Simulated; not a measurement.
A first try at a charge-density difference against the sublattices of ZnMo3, space group Pm-3m, using the program, Python API.

`znmo3.py`
```python
'''Density of ZnMo3 less that of its sublattices.'''

import dft as az
import numpy as np

XC = 'lda'
OCCUPATIONS = 'Marzari-Vanderbilt'
SIGMA = 0.05
ECUT = 460
MESH = (6, 6, 6)

vectors0 = np.array([
    [3.94315, 0.0, 0.0],
    [0.0, 3.94315, 0.0],
    [0.0, 0.0, 3.94315],
])
sites = [
    ('Zn', (0.0, 0.0, 0.0)),
    ('Mo', (0.0, 0.5, 0.5)),
    ('Mo', (0.5, 0.0, 0.5)),
    ('Mo', (0.5, 0.5, 0.0)),
]


def make_crystal(cell):
    crystal = az.Crystal(lattice=az.Lattice(cell))
    for symbol, position in sites:
        crystal = crystal.atom(symbol, position)
    return crystal

# one cutoff and one grid for all runs, so that the fields can be subtracted
def solve(crystal):
    return (
        crystal.calculation()
        .functional(XC)
        .occupations(OCCUPATIONS, width=SIGMA)
        .basis(ECUT, grid_basis='typed')
        .kpoints(*MESH)
        .density()
        .run(threads=1)
    )


whole = solve(make_crystal(vectors0))
difference = whole.density().channels[0].density_e_per_ang3.copy()
binding = whole.report['free_energy_ev']
for element in ['Zn', 'Mo']:
    part = az.Crystal(lattice=az.Lattice.of(vectors0))
    for symbol, position in sites:
        if symbol == element:
            part = part.atom(symbol, position)
    alone = solve(part)
    difference -= alone.density().channels[0].density_e_per_ang3
    binding -= alone.report['free_energy_ev']
    print(f'{element} sublattice: {alone.report["n_electrons"]:g} electrons, {alone.report["n_iterations"]} iterations')

voxel = abs(np.linalg.det(vectors0)) / difference.size
print(f'energy of the crystal less its unpolarised sublattices: {binding / len(sites):.4f} eV/atom')
print(f'net charge of the difference {difference.sum() * voxel:.5f} e, charge rearranged {0.5 * np.abs(difference).sum() * voxel:.3f} e')
print(f'extremes {difference.min():.4f} and {difference.max():.4f} e/A^3')
for (symbol, position) in sites:
    index = tuple(int(round(p * n)) % n for p, n in zip(position, difference.shape))
    print(f'  change of the pseudo-density at the grid point nearest {symbol}: {difference[index]:+.4f} e/A^3')
profile = difference.mean(axis=(0, 1))
print('planar mean along the third vector:', np.round(profile[:: max(len(profile) // 12, 1)], 4))
```

```console
$ python znmo3.py
Traceback (most recent call last):
  File "znmo3.py", line 44, in <module>
    whole = solve(make_crystal(vectors0))
                  ~~~~~~~~~~~~^^^^^^^^^^
  File "znmo3.py", line 26, in make_crystal
    crystal = az.Crystal(lattice=az.Lattice(cell))
                                 ~~~~~~~~~~^^^^^^
TypeError: Lattice.__init__() takes 1 positional argument but 2 were given
$ echo $?
1
```

Find the fault and give the corrected script.

The fault: a lattice is made by Lattice.of, not by the class itself. The correction:

```diff
--- before
+++ after
@@ -25,3 +25,3 @@
 def make_crystal(cell):
-    crystal = az.Crystal(lattice=az.Lattice(cell))
+    crystal = az.Crystal(lattice=az.Lattice.of(cell))
     for symbol, position in sites:
```

After the fix:

```console
$ python znmo3.py
Zn sublattice: 12 electrons, 6 iterations
Mo sublattice: 42 electrons, 6 iterations
energy of the crystal less its unpolarised sublattices: -1.2403 eV/atom
net charge of the difference -0.00000 e, charge rearranged 0.349 e
extremes -0.3876 and 0.0307 e/A^3
  change of the pseudo-density at the grid point nearest Zn: -0.3876 e/A^3
  change of the pseudo-density at the grid point nearest Mo: -0.0212 e/A^3
  change of the pseudo-density at the grid point nearest Mo: -0.0212 e/A^3
  change of the pseudo-density at the grid point nearest Mo: -0.0212 e/A^3
planar mean along the third vector: [-0.0104 -0.0066  0.0004  0.0066  0.0071  0.0027 -0.0015 -0.0034 -0.0034
 -0.0015  0.0027  0.0071  0.0066  0.0004 -0.0066]
```

Reading the output:
- No spin polarisation was allowed.
- The fields are valence quantities on the plane-wave grid; their values near the nuclei depend on the potentials.
- The structure comes from a database of computed cells and needn't be a stable or known phase.
- Charge moved counts every rearrangement, bonding and polarisation too, and is no transfer between atoms; the bare sublattices are artificial references. Values near the nuclei depend on the potentials.
- Timing: 4.8 s on 1 thread of Arm Neoverse V2, with other jobs on the host, peak memory 0.4 GiB.
